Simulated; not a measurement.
# Bi2Pd: response to strain, part 2 of 2

Aim: deform Bi2Pd (zz strain of +2 %) and compute stress, forces and field gradients with LAPW, PAW and all-electron datasets made for the crystal.

DFT PBEsol; a database cell (COD). «Crystal datasets» are all-electron PAW datasets made for this crystal.

## Step 5: All-electron PAW on datasets made for the crystal

Input file input.yaml:

```yaml
crystal:
  lattice:
    - [-1.681, 1.681, 6.62133]
    - [1.681, -1.681, 6.62133]
    - [1.681, 1.681, -6.62133]
  atoms:
    - { symbol: Bi, position: [0.363, 0.363, 0.0] }
    - { symbol: Bi, position: [0.637, 0.637, 0.0] }
    - { symbol: Pd, position: [0.0, 0.0, 0.0] }
kpoints:
  mp_grid: { grid: [15, 15, 15] }
scf:
  occupations: { method: fermi_dirac, width: 0.08 }
hamiltonian:
  xc: pbesol
  pseudopotentials: { kind: all_electron, datasets: crystal }
output:
  forces: true
  stress: true
  eigenvalues: true
  efg: { contact_densities: true }
```

Run with:

```bash
$ dft run input.yaml --threads 1 --pin off --max-ram 4096MiB --backend cpu --events-out ev --progress --plain --runs-dir out
```

Standard output:

```text
basis.fft_grid_basis auto: the FFT boxes are laid along the combinations [[1, 0, 1], [0, 1, 1], [0, 0, 1]] of the cell's own vectors, 3.362, 3.362 and 7.035 Å long. The dense box has 18×18×40 points. Along the cell's own vectors, as sized, it would have 40×40×40, 4.94 times as many. Of the 16 symmetry operations that the crystal satisfies within crystal.symmetry.tolerance (time reversal apart; of a slab, those that keep its plane) the dense box along the cell's own vectors carries 16, and the one as laid loses 12 of those. basis.fft_grid_basis: typed keeps the cell's own vectors: state it where this run's energies or levels are differenced outside the engine with another run's, or held beside a run that keeps those vectors.
hamiltonian.pseudopotentials.datasets: crystal makes datasets for this crystal and solves the spheres of its atoms anew in each pass: cutoff 260.0 eV, the density's 1040.0 eV; for an error of 0.50 meV an atom under PBE, 1.5 meV for the cell; an energy difference from a run of another recipe may be off by several times the error for the cell, under r2SCAN by more, where some 0.1 meV an atom stays at smaller errors; Pd in spheres of 1.376 Å, 10 of its electrons in bands, 8 on its site; Bi in spheres of 1.376 Å, 15 of its electrons in bands; only band paths and densities of states list, in semicore columns, the levels of the semicore shells that are solved separately: 4s of Pd, 4p of Pd
band count auto-derived: 25 (N_el = 40.0; filled up to band 20; 24 by the electrons, moments and atoms)
Pd, Bi: output.efg is read without spin–orbit coupling, which moves field gradients at and beside such atoms by some per cent and up to a factor of two; PAW files take it under magnetization.noncollinear and magnetization.spin_orbit
Engine: dft
Pseudopotentials: kind: all_electron
Pseudopotential: Bi, paw, valence charge 15, recommended cutoff 260 eV (normal), Koelling and Harmon's equation, gaussian nucleus
Pseudopotential: Pd, paw, valence charge 18, recommended cutoff 260 eV (normal), Koelling and Harmon's equation, gaussian nucleus
Functional definition: PBEsol
  exchange = pbesol_x
  correlation = pbesol_c
Crystal: 3 atoms, lattice volume = 74.841 Å³
Basis set: ecut = 260 eV, 717 PW (Γ), FFT grids on a1+a3, a2+a3, a3, exchange–correlation on 36×36×80 points (8 copies of the dense FFT grid, shifted against one another)
Bands: 25, of which v1, the nominal top of the filled ones, is band 20 counted from 1 (19 counted from 0)
Symmetry: 16 space group operations
Space group: I4/mmm (ITA 139), of the structure as read, at distance tolerance 4.2e-5 Å
k-points: 288 of 3375
Non-local potential: Bi, projectors of the file, l = 0: 1, l = 1: 1, l = 2: 2
Non-local potential: Pd, projectors of the file, l = 0: 1, l = 1: 1, l = 2: 2
PAW form: soft (Blöchl's): semilocal exchange-correlation on the pseudo side does not see the compensation charge
PAW one-centre angular grid: Bi, 590 points (default); XC on its mesh's 1809 points in the sphere
PAW one-centre angular grid: Pd, 590 points (default); XC on its mesh's 1877 points in the sphere
Initial density: superposition of atomic densities (neutral atoms: chi_scale 0, normalization atom)
Initial wavefunctions: pseudopotential atomic-orbital guess
Functional: x = pbesol(κ = 0.804, μ = 0.12345679012345678), c = pbesol(β = 0.046)
iter 1 solved again at ethr=1.87e-3 eV; its pass at ethr=1.00e-1 eV (dr2=7.49e-1 eV) is discarded
SCF iter   1: F=—  HF=-1308344.328741 eV  |F-HF|=—  |Δ(HF+E_count)|=         —  Δρ=2.45e-2  dr2=6.95e-1  ethr=1.87e-3  ⟨swp⟩=4.4  Hψ=37937  notcnv=0
preconditioner: auto → Kerker (q_TF=auto, 2.458 Å⁻¹)  [metal: Δε(μ)=0.002 eV  Ē_g=16.910 eV  σ=0.080 eV  W_gap=0.01  n_scr=20 (ndim 8)  ℏωp=27.1 eV  f_vac=0.000  D(μ)=1.26/eV (n_scr^D=2)]
SCF iter   2: F=—  HF=-1308344.223328 eV  |F-HF|=—  |Δ(HF+E_count)|=   1.05e-1  Δρ=1.28e-2  dr2=3.86e-1  ethr=1.74e-3  ⟨swp⟩=2.1  Hψ=14440  notcnv=0  defer=7
SCF iter   3: F=—  HF=-1308344.133908 eV  |F-HF|=—  |Δ(HF+E_count)|=   8.94e-2  Δρ=6.54e-3  dr2=7.01e-2  ethr=9.64e-4  ⟨swp⟩=3.1  Hψ=18099  notcnv=0  defer=26
SCF iter   4: F=—  HF=-1308344.113857 eV  |F-HF|=—  |Δ(HF+E_count)|=   2.01e-2  Δρ=3.33e-3  dr2=3.29e-2  ethr=1.75e-4  ⟨swp⟩=3.1  Hψ=16405  notcnv=0  defer=7
iter 5 solved again at ethr=1.99e-6 eV; its pass at ethr=8.23e-5 eV (dr2=7.95e-4 eV) is discarded
SCF iter   5: F=—  HF=-1308344.111798 eV  |F-HF|=—  |Δ(HF+E_count)|=   2.06e-3  Δρ=6.77e-4  dr2=7.19e-4  ethr=1.99e-6  ⟨swp⟩=2.6  Hψ=30885  notcnv=0  defer=4
eigensolver tolerance schedule: the retry pair's looser diagonalisation over-reported the residual by 0.11 of it (diagonalisation noise at 0.11 of the residual, at the tolerance the schedule requests for it); recorded, not acted on — ethr = c·dr2/N_el stays at c = 1.0e-1
SCF iter   6: F=—  HF=-1308344.111993 eV  |F-HF|=—  |Δ(HF+E_count)|=   1.95e-4  Δρ=7.89e-4  dr2=6.61e-4  ethr=1.80e-6  ⟨swp⟩=2.9  Hψ=13742  notcnv=0  defer=2
SCF iter   7: F=—  HF=-1308344.111904 eV  |F-HF|=—  |Δ(HF+E_count)|=   8.90e-5  Δρ=1.14e-4  dr2=1.62e-5  ethr=1.65e-6  ⟨swp⟩=3.0  Hψ=14249  notcnv=0  defer=2
SCF iter   8: F=—  HF=-1308344.111926 eV  |F-HF|=—  |Δ(HF+E_count)|=   2.14e-5  Δρ=2.30e-4  dr2=6.30e-5  ethr=4.05e-8  ⟨swp⟩=3.4  Hψ=15661  notcnv=0  defer=1
SCF iter   9: F=—  HF=-1308344.111917 eV  |F-HF|=—  |Δ(HF+E_count)|=   8.47e-6  Δρ=2.83e-5  dr2=1.18e-6  ethr=4.05e-8  ⟨swp⟩=3.0  Hψ=15521  notcnv=0  defer=1
SCF iter  10: F=—  HF=-1308344.111917 eV  |F-HF|=—  |Δ(HF+E_count)|=   4.14e-7  Δρ=2.13e-5  dr2=4.57e-7  ethr=2.94e-9  ⟨swp⟩=3.0  Hψ=15128  notcnv=0  defer=1
SCF iter  11: F=-1308344.111917 eV  HF=-1308344.111917 eV  |F-HF|=1.02e-8  |Δ(HF+E_count)|=   4.59e-8  Δρ=3.56e-6  dr2=1.06e-8  ethr=1.14e-9  ⟨swp⟩=2.3  Hψ=13228  notcnv=0  defer=2
SCF 1 converged in 11 iterations: F = -1308344.111920 eV  dr2 = 1.06e-8
  Residual-converged pass: ⟨swp⟩=3.5  Hψ=18987  notcnv=0  max |occ|·‖R‖ = 6.4e-6 eV (tolerance 6.5e-6 eV)  dr2=9.11e-9  dr2_onsite=5.01e-9  max |Δocc| = 3.0e-9
SCF converged after 11 iterations
Free energy (F): -1308344.111920 eV
Harris-Foulkes:  -1308344.111920 eV  (|F-HF|=1.02e-8)
Internal energy: -1308344.084983 eV  (E = F + TS)
E sigma→0 (E₀):  -1308344.098451 eV
Entropy (-TS):   -0.026937 eV (-8.979 meV/atom)
Past the cutoff: the bands carry plane waves up to 1.75 times it, of which those up to 1.5 times it add -0.000324 eV an atom, each by itself; the spheres take 0.000617 eV an atom off the energy for waves past 1.75 times it
By the cutoff:   a pressure is off by up to 0.009 GPa (1.2 times the spheres' own share and the shells' term, over an atom's volume, and 0.004 GPa: a bound that held against runs at twice the plane waves)
Past the cutoffs: a stress includes 0.0010 GPa for waves and charges beyond them, in addition to the slope of what the spheres take
In the spheres:  the bands' charges fall short by 2.5e-6 e at most (sound up to 1e-3), those of shells solved beside the bands by 4.7e-7 e (sound up to 5e-4)
Fermi energy:    17.612859 eV
--- Per-component energies (eV) ---
  The terms above E_closure are by the made datasets' own strengths, without shells solved beside the bands.
--- Forces (eV/Å), atoms counted from 1 ---
  atom   1  Bi     0.00000000     0.00000000     0.25719205
  atom   2  Bi     0.00000000     0.00000000    -0.25719205
  atom   3  Pd     0.00000000     0.00000000     0.00000000
  max |Σ_I F_I| component: 1.26e-29 eV/Å
--- Stress (GPa, compression-positive) ---
       -2.372979      -0.000000       0.000000
       -0.000000      -2.372979       0.000000
        0.000000       0.000000      -3.435950
  P = ⅓ Tr σ = -2.7273 GPa (-27.273 kbar)
  It holds what live shells' own plane waves past their cutoff add
--- PAW observables at the nuclei: V_zz in 10²¹ V/m², potentials from the cell's mean, atoms counted from 1 ---
  atom   1  Bi V_zz =    +2.902508   η = 0.0000   by run symmetry: allowed
            electrostatic potential = -17831.500279 V   contact ρ = 17871112.201045 e/Å³
  atom   2  Bi V_zz =    +2.902508   η = 0.0000   by run symmetry: allowed
            electrostatic potential = -17831.500279 V   contact ρ = 17871112.201045 e/Å³
  atom   3  Pd V_zz =    -0.892131   η = 0.0000   by run symmetry: allowed
            electrostatic potential = -7249.418235 V   contact ρ = 864327.328526 e/Å³
--- Band table (eV; the first three rows and the last of 288) ---
  k-point 0: bands = ["-5.5717", "-5.5637", "-5.4796", "-5.4337", "-5.3722", "-5.3722", "-5.3530", "-5.3530", "-5.3330", "-5.3238", "4.1692", "5.8978", "11.4677", "13.8606", "14.5899", "14.5899", "14.8598", "15.1991", "19.0356", "20.1891", "20.1891", "20.8171", "20.8171"]
  k-point 1: bands = ["-5.5581", "-5.5505", "-5.4744", "-5.4281", "-5.3753", "-5.3726", "-5.3589", "-5.3554", "-5.3379", "-5.3295", "4.2799", "5.9757", "11.6031", "13.8903", "14.5261", "14.6166", "14.8653", "15.1218", "18.6984", "19.3124", "19.8196", "20.2403", "20.5404"]
  k-point 2: bands = ["-5.5195", "-5.5128", "-5.4600", "-5.4130", "-5.3843", "-5.3747", "-5.3737", "-5.3622", "-5.3521", "-5.3456", "4.6068", "6.2065", "11.9913", "13.9765", "14.3339", "14.7028", "14.8598", "14.8989", "17.7346", "18.1916", "18.9678", "19.2041", "20.5263"]
  k-point 287: bands = ["-5.5686", "-5.5537", "-5.4826", "-5.4243", "-5.3873", "-5.3839", "-5.3439", "-5.3417", "-5.3327", "-5.3286", "4.8589", "4.9692", "13.2621", "13.8738", "14.3480", "14.6359", "15.0703", "15.1601", "15.8156", "18.8649", "19.4038", "21.3909", "22.2518"]
```

Run time: 22 s. Hardware: 1 thread of AMD EPYC 9R45 (Zen 5), shared host; peak memory 1.3 GiB.

In short: pressure -2.73 GPa; no gap; largest force 0.257 eV/Å; Vzz Bi1 2.90 (η = 0.00), Pd3 -0.89 (η = 0.00) (10²¹ V/m²).

## Step 6: Side by side

Stress (GPa, compression positive):

```tsv
method	xx	yy	zz	yz	xz	xy
LAPW	-2.37	-2.37	-3.44	0.00	0.00	0.00
PAW	-2.38	-2.38	-3.45	0.00	0.00	0.00
crystal datasets	-2.37	-2.37	-3.44	0.00	0.00	0.00
```

Forces (eV/Å):

```tsv
atom	LAPW x	LAPW y	LAPW z	PAW x	PAW y	PAW z	crystal datasets x	crystal datasets y	crystal datasets z
Bi1	0.000	0.000	0.258	0.000	0.000	0.257	0.000	0.000	0.257
Bi2	0.000	0.000	-0.258	0.000	0.000	-0.257	0.000	0.000	-0.257
Pd3	0.000	0.000	0.000	0.000	0.000	0.000	0.000	0.000	0.000
```

| method | pressure (GPa) | largest force (eV/Å) | Vzz Bi1 (10²¹ V/m²) | Vzz Pd3 (10²¹ V/m²) | SCF cycles, by the record's count |
| --- | --- | --- | --- | --- | --- |
| LAPW | -2.73 | 0.258 | – | – | 9 |
| PAW | -2.74 | 0.257 | 2.91 | -0.88 | 7 |
| crystal datasets | -2.73 | 0.257 | 2.90 | -0.89 | 11 |

## Step 7: Results

The summary covers parts 1 to 2.

| quantity | value |
| --- | --- |
| pressure | LAPW -2.73, PAW -2.74, crystal datasets -2.73 GPa |
| largest shear or deviatoric stress (LAPW) | 0.71 GPa |

The largest part of the stress beyond the pressure is 0.71 GPa in size, in the zz component; the atoms are carried along and not relaxed. No run of the undeformed cell stands beside it, so pressure and stress hold what the given cell had before the change, as far as its symmetry allows. PAW: stress within 0.02 GPa of LAPW, forces within 1 meV/Å. Crystal datasets: stress within 0.01 GPa of LAPW, forces within 1 meV/Å. Spin-orbit coupling is left out, though the cell holds Bi; in elements this heavy it can shift bands and gaps by tenths of an eV.
